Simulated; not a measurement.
# C₃H₇FSi: a spread of methods and bases

Aim: run C₃H₇FSi under a spread of inputs, and see what each costs and gives.

The runs use an electronic-structure code, Gaussian basis; the settings change from run to run.

## Step 1: The molecule

The structure was relaxed beforehand with PBE0-D4 in a triple-zeta def2 set.

12 atoms, charge 0, spin multiplicity 1.

Atoms are counted from 1 here; the program's logs count them from 0.

Bond lengths: F1–C2 1.375 Å, C2–C3 1.487 Å, C2–H6 1.097 Å, C2–H7 1.097 Å, C3–C4 1.330 Å, C3–H8 1.090 Å, C4–Si5 1.854 Å, C4–H9 1.088 Å, Si5–H10 1.488 Å, Si5–H11 1.488 Å, Si5–H12 1.488 Å. Angles: F1–C2–C3 112.2°, F1–C2–H6 108.0°, F1–C2–H7 108.0°, C3–C2–H6 110.3°, C3–C2–H7 110.3°, H6–C2–H7 107.8°, C2–C3–C4 125.3°, C2–C3–H8 113.9°, C4–C3–H8 120.8°, C3–C4–Si5 122.8°, C3–C4–H9 117.4°, Si5–C4–H9 119.8°, C4–Si5–H10 111.0°, C4–Si5–H11 108.9°, C4–Si5–H12 111.0°, H10–Si5–H11 109.2°, H10–Si5–H12 107.5°, H11–Si5–H12 109.2°.

## Step 2: r2SCAN0/aug-cc-pVDZ

Set apart from the defaults: coordinates scaled by 1.05, the search for lower states set to off.

in.yaml reads:

```yaml
crystal:
  periodic: [false, false, false]
  atoms:
    - {symbol: F, position_ang: [-1.490282, 2.267465, 0.514938]}
    - {symbol: C, position_ang: [-0.636355, 1.529422, 1.415296]}
    - {symbol: C, position_ang: [0.029522, 0.299682, 0.720172]}
    - {symbol: C, position_ang: [-0.156331, -0.071713, -0.613268]}
    - {symbol: Si, position_ang: [0.711874, -1.622798, -1.408125]}
    - {symbol: H, position_ang: [0.169993, 2.249619, 1.813184]}
    - {symbol: H, position_ang: [-1.274171, 1.186198, 2.311167]}
    - {symbol: H, position_ang: [0.713287, -0.307045, 1.408410]}
    - {symbol: H, position_ang: [-0.851941, 0.576729, -1.246906]}
    - {symbol: H, position_ang: [1.612811, -1.204030, -2.614075]}
    - {symbol: H, position_ang: [1.596094, -2.317448, -0.323870]}
    - {symbol: H, position_ang: [-0.343755, -2.644040, -1.941119]}
basis:
  gaussian: {orbitals: aug-cc-pVDZ}
hamiltonian: {xc: {name: r2SCAN0}}
scf: {lower_state_search: off}
output: {forces: true}
```

Started as:

```console
dft run in.yaml --threads 4 --pin off --events-out ev --progress --plain --max-ram 10444MiB
```

The log of the run:

```text
Functional definition: r2SCAN0
  name "r2SCAN0"
  cite "Bursch, Neugebauer, Ehlert & Grimme, J. Chem. Phys. 156, 134105 (2022) doi:10.1063/5.0086040"
  cite "Furness, Kaplan, Ning, Perdew & Sun, J. Phys. Chem. Lett. 11, 8208 (2020) doi:10.1021/acs.jpclett.0c02405"
  cite "Furness, Kaplan, Ning, Perdew & Sun, J. Phys. Chem. Lett. 11, 9248 (2020) doi:10.1021/acs.jpclett.0c03077"
  parent r2scan
  parameter a = 0.25
  parameter k0 = 0.174
  parameter k1 = 0.065
  parameter a1 = 4.9479
  exchange = (1 - a)*r2scan_x(k0 = k0, k1 = k1, a1 = a1) + a*exact_x
  correlation = r2scan_c
these checks for a lower state are left out or cut short: stability, starts, cluster_reference, orbital_swaps, neighbouring_geometries, increment
1790 factors; integrals over basis functions are off by at most 5.7e-4 eV
mean field evaluation 1: about -13808.9040 eV, gradient 4.4e1 eV
mean field evaluation 2: about -13807.3001 eV, gradient 4.9e1 eV
mean field evaluation 4: about -13814.0299 eV, gradient 2.8e0 eV
mean field evaluation 8: about -13814.0634 eV, gradient 1.9e-1 eV
mean field evaluation 16: about -13814.0635 eV, gradient 3.2e-5 eV
mean field -13814.06349707 eV, -507.6574700087 hartree, gradient 7.5e-6 eV, S^2 0.000000; 0 other end points of the search recorded, 0 dependent functions left out
the calculation of the forces begins
reference -13814.06352514 eV, -507.6574710404 hartree; 24, 24 occupied and 158, 158 virtual orbitals, 1790 factors
Total energy: -13814.06352514 eV, -507.6574710404 hartree
Atom 0 at    -1.490282     2.267465     0.514938 Å, force     1.290162    -1.156763     1.271027 eV/Å
Atom 1 at    -0.636355     1.529422     1.415296 Å, force     0.124320    -0.188294    -0.041664 eV/Å
Atom 2 at     0.029522     0.299682     0.720172 Å, force    -0.386724    -0.146730    -1.436718 eV/Å
Atom 3 at    -0.156331    -0.071713    -0.613268 Å, force     0.024532     0.760802     1.696963 eV/Å
Atom 4 at     0.711874    -1.622798    -1.408125 Å, force    -0.042161     0.117451     0.128633 eV/Å
Atom 5 at     0.169993     2.249619     1.813184 Å, force    -1.197204    -0.931400    -0.709989 eV/Å
Atom 6 at    -1.274171     1.186198     2.311167 Å, force     0.775261     0.520925    -1.390249 eV/Å
Atom 7 at     0.713287    -0.307045     1.408410 Å, force    -0.984370     0.884096    -0.967863 eV/Å
Atom 8 at    -0.851941     0.576729    -1.246906 Å, force     0.964483    -0.873458     0.933631 eV/Å
Atom 9 at     1.612811    -1.204030    -2.614075 Å, force    -0.659535    -0.265847     0.880307 eV/Å
Atom 10 at     1.596094    -2.317448    -0.323870 Å, force    -0.644440     0.518245    -0.764600 eV/Å
Atom 11 at    -0.343755    -2.644040    -1.941119 Å, force     0.735675     0.760975     0.400524 eV/Å
Dipole moment:     0.183548    -0.099159     0.320517 e Å
Checks for a lower state left out: stability, starts, cluster_reference, orbital_swaps, neighbouring_geometries, increment
```

Run time: 5.5 s. Hardware: 4 threads of Arm Neoverse V1, shared host.

Largest force 2.149 eV/Å, dipole 1.84 D.

## Step 3: wB97X-V/ANO-RCC-VTZP

in.yaml reads:

```yaml
crystal:
  periodic: [false, false, false]
  atoms:
    - {symbol: F, position_ang: [-1.419317, 2.159490, 0.490417]}
    - {symbol: C, position_ang: [-0.606053, 1.456592, 1.347901]}
    - {symbol: C, position_ang: [0.028116, 0.285412, 0.685878]}
    - {symbol: C, position_ang: [-0.148887, -0.068298, -0.584065]}
    - {symbol: Si, position_ang: [0.677975, -1.545522, -1.341072]}
    - {symbol: H, position_ang: [0.161898, 2.142494, 1.726842]}
    - {symbol: H, position_ang: [-1.213497, 1.129712, 2.201112]}
    - {symbol: H, position_ang: [0.679321, -0.292424, 1.341343]}
    - {symbol: H, position_ang: [-0.811372, 0.549266, -1.187530]}
    - {symbol: H, position_ang: [1.536011, -1.146695, -2.489595]}
    - {symbol: H, position_ang: [1.520090, -2.207093, -0.308447]}
    - {symbol: H, position_ang: [-0.327386, -2.518133, -1.848684]}
basis:
  gaussian: {orbitals: ANO-RCC-VTZP}
hamiltonian: {xc: {name: wB97X-V}}
```

The command is unchanged.

The log of the run:

```text
Functional definition: wB97X-V
  name "wB97X-V"
  cite "Mardirossian & Head-Gordon, Phys. Chem. Chem. Phys. 16, 9904 (2014) doi:10.1039/C3CP54374A"
  cite "Becke, J. Chem. Phys. 107, 8554 (1997) doi:10.1063/1.475007"
  cite "Vydrov & Van Voorhis, J. Chem. Phys. 133, 244103 (2010) doi:10.1063/1.3521275"
  parameter omega = 0.3/bohr
  parameter cx = 0.167
  parameter cx1 = 0.603
  parameter cx2 = 1.194
  parameter css0 = 0.556
  parameter css1 = -0.257
  parameter cos0 = 1.219
  parameter cos1 = -1.850
  parameter b = 6.0
  parameter c = 0.01
  exchange = spin_sum(e_x_unif_sr(omega)*poly(b97_u_x, 1 - cx, cx1, cx2)) + cx*exact_x_sr(omega) + exact_x_lr(omega)
  correlation = spin_sum(e_c_pw_same_spin*poly(b97_u_same, css0, css1))
      + integral(e_c_pw_opposite_spin*poly(b97_u_opposite, cos0, cos1)) + vv10(b, c)
1605 factors; their error is unknown
469 factors; integrals over basis functions are off by at most 7.2e-6 eV
mean field evaluation 1: about -13835.8907 eV, gradient 3.7e1 eV
mean field evaluation 2: about -13837.3978 eV, gradient 2.8e1 eV
mean field evaluation 4: about -13838.8835 eV, gradient 2.2e0 eV
mean field evaluation 8: about -13838.9020 eV, gradient 6.6e-2 eV
mean field evaluation 16: about -13838.9354 eV, gradient 1.1e-4 eV
mean field -13838.93541511 eV, -508.5714961379 hartree, gradient 2.2e-5 eV, S^2 0.000000; 0 other end points of the search recorded, 0 dependent functions left out
reference -13838.93541194 eV, -508.5714960214 hartree; 24, 24 occupied and 228, 228 virtual orbitals, 1605 factors
Total energy: -13838.93541194 eV, -508.5714960214 hartree
Relativity: scalar
```

Wall time 15 s (4 threads of Arm Neoverse V1, shared host); peak memory 0.89 GiB.

## Step 4: rPW86-PBE/cc-pVTZ

Set apart from the defaults: a grid of angular degree 11, D3(BJ) dispersion, high accuracy.

in.yaml: that of step 3 with these lines changed.

```diff
@@ -16,3 +16,5 @@
 basis:
-  gaussian: {orbitals: ANO-RCC-VTZP}
-hamiltonian: {xc: {name: wB97X-V}}
+  gaussian: {orbitals: cc-pVTZ, final_grid: {core_spheres: 5, valence_spheres: 4, degree: 11}}
+hamiltonian: {xc: {name: rPW86-PBE}, dispersion: d3bj}
+accuracy: high
+output: {forces: true}
```

The command is unchanged.

The log of the run:

```text
Functional definition: rPW86-PBE
  name "rPW86-PBE"
  cite "Murray, Lee & Langreth, J. Chem. Theory Comput. 5, 2754 (2009) doi:10.1021/ct900365q"
  cite "Perdew, Burke & Ernzerhof, Phys. Rev. Lett. 77, 3865 (1996) doi:10.1103/PhysRevLett.77.3865"
  parent pbe
  exchange = rpw86_x
  correlation = pbe_c
4543 factors; integrals over basis functions are off by at most 1.9e-8 eV
mean field evaluation 1: about -13831.1804 eV, gradient 6.5e1 eV
mean field evaluation 2: about -13814.8943 eV, gradient 9.9e1 eV
mean field evaluation 4: about -13841.1803 eV, gradient 6.6e0 eV
mean field evaluation 8: about -13841.2735 eV, gradient 1.7e0 eV
mean field evaluation 16: about -13841.2784 eV, gradient 8.2e-4 eV
mean field -13841.27842616 eV, -508.6576002060 hartree, gradient 4.9e-8 eV, S^2 0.000000; 0 other end points of the search recorded, 0 dependent functions left out
the calculation of the forces begins
reference -13841.27845002 eV, -508.6576010829 hartree; 24, 24 occupied and 228, 228 virtual orbitals, 4543 factors
Total energy: -13841.51717171 eV, -508.6663739430 hartree
Atom 0 at    -1.419317     2.159490     0.490417 Å, force    -0.705537     0.641405    -0.676856 eV/Å
Atom 1 at    -0.606053     1.456592     1.347901 Å, force     0.343439    -0.208238     0.552093 eV/Å
Atom 2 at     0.028116     0.285412     0.685878 Å, force    -0.014100     0.059007     0.083940 eV/Å
Atom 3 at    -0.148887    -0.068298    -0.584065 Å, force     0.047860    -0.172606    -0.228980 eV/Å
Atom 4 at     0.677975    -1.545522    -1.341072 Å, force     0.047122    -0.083863    -0.041992 eV/Å
Atom 5 at     0.161898     2.142494     1.726842 Å, force     0.149765     0.018389     0.107925 eV/Å
Atom 6 at    -1.213497     1.129712     2.201112 Å, force    -0.002049    -0.093317     0.160150 eV/Å
Atom 7 at     0.679321    -0.292424     1.341343 Å, force     0.078976    -0.124503    -0.036105 eV/Å
Atom 8 at    -0.811372     0.549266    -1.187530 Å, force    -0.069125     0.148194     0.115732 eV/Å
Atom 9 at     1.536011    -1.146695    -2.489595 Å, force     0.089237     0.019720    -0.081277 eV/Å
Atom 10 at     1.520090    -2.207093    -0.308447 Å, force     0.103731    -0.106947     0.072072 eV/Å
Atom 11 at    -0.327386    -2.518133    -1.848684 Å, force    -0.069317    -0.097242    -0.026701 eV/Å
Dipole moment:     0.109568    -0.003636     0.310004 e Å
```

It took 17 s on 4 threads of Arm Neoverse V1, shared host; peak memory 1.6 GiB.

Largest force 1.169 eV/Å, dipole 1.58 D.

## Step 5: r2SCAN0/aug-cc-pVTZ

This run has multiplicity 3, a point charge of 0.50 e beside it.

in.yaml: that of step 4 with these lines changed.

```diff
@@ -16,5 +16,5 @@
 basis:
-  gaussian: {orbitals: cc-pVTZ, final_grid: {core_spheres: 5, valence_spheres: 4, degree: 11}}
-hamiltonian: {xc: {name: rPW86-PBE}, dispersion: d3bj}
-accuracy: high
+  gaussian: {orbitals: aug-cc-pVTZ, point_charges: [{charge: 0.50, position_ang: [5.452, 0.646, -0.838]}]}
+magnetization: {spin_polarized: true, initial_magnetization: 2}
+hamiltonian: {xc: {name: r2SCAN0}}
 output: {forces: true}
```

The command is unchanged.

The log of the run:

```text
Functional definition: r2SCAN0
  name "r2SCAN0"
  cite "Bursch, Neugebauer, Ehlert & Grimme, J. Chem. Phys. 156, 134105 (2022) doi:10.1063/5.0086040"
  cite "Furness, Kaplan, Ning, Perdew & Sun, J. Phys. Chem. Lett. 11, 8208 (2020) doi:10.1021/acs.jpclett.0c02405"
  cite "Furness, Kaplan, Ning, Perdew & Sun, J. Phys. Chem. Lett. 11, 9248 (2020) doi:10.1021/acs.jpclett.0c03077"
  parent r2scan
  parameter a = 0.25
  parameter k0 = 0.174
  parameter k1 = 0.065
  parameter a1 = 4.9479
  exchange = (1 - a)*r2scan_x(k0 = k0, k1 = k1, a1 = a1) + a*exact_x
  correlation = r2scan_c
1604 factors; their error is unknown
mean field evaluation 1: about -13799.4086 eV, gradient 4.8e1 eV
mean field evaluation 2: about -13771.6616 eV, gradient 7.9e1 eV
mean field evaluation 4: about -13812.5999 eV, gradient 4.7e0 eV
mean field evaluation 8: about -13812.7184 eV, gradient 3.1e-1 eV
mean field evaluation 16: about -13812.7472 eV, gradient 1.2e-3 eV
mean field -13812.74717079 eV, -507.6090959102 hartree, gradient 7.5e-5 eV, S^2 2.013877; 0 other end points of the search recorded, 0 dependent functions left out
the calculation of the forces begins
reference -13812.74719908 eV, -507.6090969500 hartree; 25, 23 occupied and 370, 372 virtual orbitals, 1604 factors
Total energy: -13812.74719908 eV, -507.6090969500 hartree
Atom 0 at    -1.419317     2.159490     0.490417 Å, force     0.084178    -0.067020     0.025694 eV/Å
Atom 1 at    -0.606053     1.456592     1.347901 Å, force     0.226377    -0.403568    -0.091361 eV/Å
Atom 2 at     0.028116     0.285412     0.685878 Å, force     1.302821     2.643483     9.301367 eV/Å
Atom 3 at    -0.148887    -0.068298    -0.584065 Å, force    -1.119719    -2.638487    -9.028491 eV/Å
Atom 4 at     0.677975    -1.545522    -1.341072 Å, force    -0.487553     0.309623    -0.099978 eV/Å
Atom 5 at     0.161898     2.142494     1.726842 Å, force    -0.145486     0.083749     0.050066 eV/Å
Atom 6 at    -1.213497     1.129712     2.201112 Å, force    -0.007813     0.155232    -0.009015 eV/Å
Atom 7 at     0.679321    -0.292424     1.341343 Å, force    -0.212013     0.207994    -0.046933 eV/Å
Atom 8 at    -0.811372     0.549266    -1.187530 Å, force     0.161515    -0.246397    -0.000210 eV/Å
Atom 9 at     1.536011    -1.146695    -2.489595 Å, force     0.085296    -0.063281    -0.030590 eV/Å
Atom 10 at     1.520090    -2.207093    -0.308447 Å, force     0.008346     0.055624    -0.031497 eV/Å
Atom 11 at    -0.327386    -2.518133    -1.848684 Å, force     0.111224    -0.030027    -0.026345 eV/Å
Dipole moment:     0.011332    -0.067937     0.298167 e Å
```

Run time: 28 s. Hardware: 4 threads of Arm Neoverse V1, shared host; peak memory 1.9 GiB.

Largest force 9.757 eV/Å, dipole 1.47 D, ⟨S²⟩ 2.014.

## Step 6: r2SCAN50/cc-pVDZ

Options: coordinates scaled by 1.25, density fitting with cc-pVTZ-jkfit.

in.yaml reads:

```yaml
crystal:
  periodic: [false, false, false]
  atoms:
    - {symbol: F, position_ang: [-1.774146, 2.699363, 0.613021]}
    - {symbol: C, position_ang: [-0.757566, 1.820740, 1.684876]}
    - {symbol: C, position_ang: [0.035145, 0.356764, 0.857348]}
    - {symbol: C, position_ang: [-0.186109, -0.085373, -0.730081]}
    - {symbol: Si, position_ang: [0.847469, -1.931903, -1.676340]}
    - {symbol: H, position_ang: [0.202373, 2.678118, 2.158552]}
    - {symbol: H, position_ang: [-1.516871, 1.412140, 2.751389]}
    - {symbol: H, position_ang: [0.849151, -0.365529, 1.676679]}
    - {symbol: H, position_ang: [-1.014215, 0.686582, -1.484412]}
    - {symbol: H, position_ang: [1.920014, -1.433369, -3.111994]}
    - {symbol: H, position_ang: [1.900112, -2.758866, -0.385559]}
    - {symbol: H, position_ang: [-0.409232, -3.147667, -2.310856]}
basis:
  gaussian: {orbitals: cc-pVDZ, fitting: {mean_field: cc-pVTZ-jkfit}}
hamiltonian: {xc: {name: r2SCAN50}}
output: {forces: true}
```

Same command.

The log of the run:

```text
Functional definition: r2SCAN50
  name "r2SCAN50"
  cite "Bursch, Neugebauer, Ehlert & Grimme, J. Chem. Phys. 156, 134105 (2022) doi:10.1063/5.0086040"
  cite "Furness, Kaplan, Ning, Perdew & Sun, J. Phys. Chem. Lett. 11, 8208 (2020) doi:10.1021/acs.jpclett.0c02405"
  cite "Furness, Kaplan, Ning, Perdew & Sun, J. Phys. Chem. Lett. 11, 9248 (2020) doi:10.1021/acs.jpclett.0c03077"
  parent r2scan
  parameter a = 0.5
  parameter k0 = 0.174
  parameter k1 = 0.065
  parameter a1 = 4.9479
  exchange = (1 - a)*r2scan_x(k0 = k0, k1 = k1, a1 = a1) + a*exact_x
  correlation = r2scan_c
647 factors; integrals over basis functions are off by at most 1.6e-1 eV
mean field evaluation 1: about -13798.6508 eV, gradient 3.2e1 eV
mean field evaluation 2: about -13796.8924 eV, gradient 4.7e1 eV
mean field evaluation 4: about -13801.1560 eV, gradient 4.1e0 eV
mean field evaluation 8: about -13801.2058 eV, gradient 8.3e-2 eV
mean field evaluation 16: about -13801.2058 eV, gradient 4.1e-5 eV
mean field -13801.20584657 eV, -507.1849600681 hartree, gradient 4.1e-5 eV, S^2 0.000000; 0 other end points of the search recorded, 0 dependent functions left out
the calculation of the forces begins
reference -13801.20585396 eV, -507.1849603399 hartree; 24, 24 occupied and 85, 85 virtual orbitals, 647 factors
Total energy: -13801.20585396 eV, -507.1849603399 hartree
Atom 0 at    -1.774146     2.699363     0.613021 Å, force     3.532801    -3.120103     3.582262 eV/Å
Atom 1 at    -0.757566     1.820740     1.684876 Å, force    -0.034249     0.174168     0.271772 eV/Å
Atom 2 at     0.035145     0.356764     0.857348 Å, force    -0.515600    -1.206305    -4.075948 eV/Å
Atom 3 at    -0.186109    -0.085373    -0.730081 Å, force    -0.215940     2.499580     4.714968 eV/Å
Atom 4 at     0.847469    -1.931903    -1.676340 Å, force     0.051213     0.035457     0.224265 eV/Å
Atom 5 at     0.202373     2.678118     2.158552 Å, force    -3.535811    -2.907640    -2.056948 eV/Å
Atom 6 at    -1.516871     1.412140     2.751389 Å, force     2.445209     1.496409    -4.119383 eV/Å
Atom 7 at     0.849151    -0.365529     1.676679 Å, force    -3.002741     2.686902    -2.974169 eV/Å
Atom 8 at    -1.014215     0.686582    -1.484412 Å, force     2.980136    -2.691701     2.899465 eV/Å
Atom 9 at     1.920014    -1.433369    -3.111994 Å, force    -1.992833    -0.820745     2.662469 eV/Å
Atom 10 at     1.900112    -2.758866    -0.385559 Å, force    -1.951511     1.559899    -2.335636 eV/Å
Atom 11 at    -0.409232    -3.147667    -2.310856 Å, force     2.239326     2.294078     1.206883 eV/Å
Dipole moment:     0.370485    -0.350593     0.325607 e Å
```

It took 2 s on 4 threads of Arm Neoverse V1, shared host.

Largest force 5.920 eV/Å, dipole 2.91 D.

## Step 7: wB97/aug-cc-pVTZ

This run has relativity set to none.

in.yaml reads:

```yaml
crystal:
  periodic: [false, false, false]
  atoms:
    - {symbol: F, position_ang: [-1.419317, 2.159490, 0.490417]}
    - {symbol: C, position_ang: [-0.606053, 1.456592, 1.347901]}
    - {symbol: C, position_ang: [0.028116, 0.285412, 0.685878]}
    - {symbol: C, position_ang: [-0.148887, -0.068298, -0.584065]}
    - {symbol: Si, position_ang: [0.677975, -1.545522, -1.341072]}
    - {symbol: H, position_ang: [0.161898, 2.142494, 1.726842]}
    - {symbol: H, position_ang: [-1.213497, 1.129712, 2.201112]}
    - {symbol: H, position_ang: [0.679321, -0.292424, 1.341343]}
    - {symbol: H, position_ang: [-0.811372, 0.549266, -1.187530]}
    - {symbol: H, position_ang: [1.536011, -1.146695, -2.489595]}
    - {symbol: H, position_ang: [1.520090, -2.207093, -0.308447]}
    - {symbol: H, position_ang: [-0.327386, -2.518133, -1.848684]}
basis:
  gaussian: {orbitals: aug-cc-pVTZ}
hamiltonian: {xc: {name: wB97}, pseudopotentials: {relativity: none}}
output: {forces: true}
```

Launched as before.

The log of the run:

```text
Functional definition: wB97
  name "wB97"
  cite "Chai & Head-Gordon, J. Chem. Phys. 128, 084106 (2008) doi:10.1063/1.2834918"
  cite "Becke, J. Chem. Phys. 107, 8554 (1997) doi:10.1063/1.475007"
  parameter omega = 0.4/bohr
  parameter cx1 = 1.13116
  parameter cx2 = -2.74915
  parameter cx3 = 12.0900
  parameter cx4 = -5.71642
  parameter css1 = -2.55352
  parameter css2 = 11.8926
  parameter css3 = -26.9452
  parameter css4 = 17.0927
  parameter cos1 = 3.99051
  parameter cos2 = -17.0066
  parameter cos3 = 1.07292
  parameter cos4 = 8.88211
  # The coefficients of nought are those of the uniform gas.
  exchange = spin_sum(e_x_unif_sr(omega)*poly(b97_u_x, 1, cx1, cx2, cx3, cx4)) + exact_x_lr(omega)
  correlation = spin_sum(e_c_pw_same_spin*poly(b97_u_same, 1, css1, css2, css3, css4))
      + integral(e_c_pw_opposite_spin*poly(b97_u_opposite, 1, cos1, cos2, cos3, cos4))
1579 factors; their error is unknown
866 factors; integrals over basis functions are off by at most 3.8e-5 eV
mean field evaluation 1: about -13816.3840 eV, gradient 4.0e1 eV
mean field evaluation 2: about -13818.4320 eV, gradient 2.9e1 eV
mean field evaluation 4: about -13820.0397 eV, gradient 2.6e0 eV
mean field evaluation 8: about -13820.0542 eV, gradient 7.6e-2 eV
mean field evaluation 16: about -13820.0131 eV, gradient 1.8e-4 eV
mean field -13820.01310979 eV, -507.8761142435 hartree, gradient 6.2e-5 eV, S^2 0.000000; 0 other end points of the search recorded, 0 dependent functions left out
the calculation of the forces begins
reference -13820.01309132 eV, -507.8761135646 hartree; 24, 24 occupied and 371, 371 virtual orbitals, 1579 factors
Total energy: -13820.01309132 eV, -507.8761135646 hartree
Atom 0 at    -1.419317     2.159490     0.490417 Å, force    -0.277502     0.234522    -0.304258 eV/Å
Atom 1 at    -0.606053     1.456592     1.347901 Å, force     0.193490    -0.017264     0.524486 eV/Å
Atom 2 at     0.028116     0.285412     0.685878 Å, force     0.091326    -0.213972    -0.192427 eV/Å
Atom 3 at    -0.148887    -0.068298    -0.584065 Å, force    -0.061889     0.120111     0.076838 eV/Å
Atom 4 at     0.677975    -1.545522    -1.341072 Å, force     0.075541    -0.149017    -0.099234 eV/Å
Atom 5 at     0.161898     2.142494     1.726842 Å, force    -0.027854    -0.009186    -0.031033 eV/Å
Atom 6 at    -1.213497     1.129712     2.201112 Å, force     0.000960     0.011935    -0.041100 eV/Å
Atom 7 at     0.679321    -0.292424     1.341343 Å, force     0.009615    -0.010057     0.006650 eV/Å
Atom 8 at    -0.811372     0.549266    -1.187530 Å, force    -0.003224     0.014652     0.022291 eV/Å
Atom 9 at     1.536011    -1.146695    -2.489595 Å, force    -0.013397    -0.007699     0.027455 eV/Å
Atom 10 at     1.520090    -2.207093    -0.308447 Å, force    -0.008056     0.008429    -0.005386 eV/Å
Atom 11 at    -0.327386    -2.518133    -1.848684 Å, force     0.020991     0.017547     0.015718 eV/Å
Dipole moment:     0.144219    -0.045700     0.320648 e Å
```

It took 17 s on 4 threads of Arm Neoverse V1, shared host; peak memory 1.4 GiB.

Largest force 0.559 eV/Å, dipole 1.70 D.

[end of part 1 of 2]
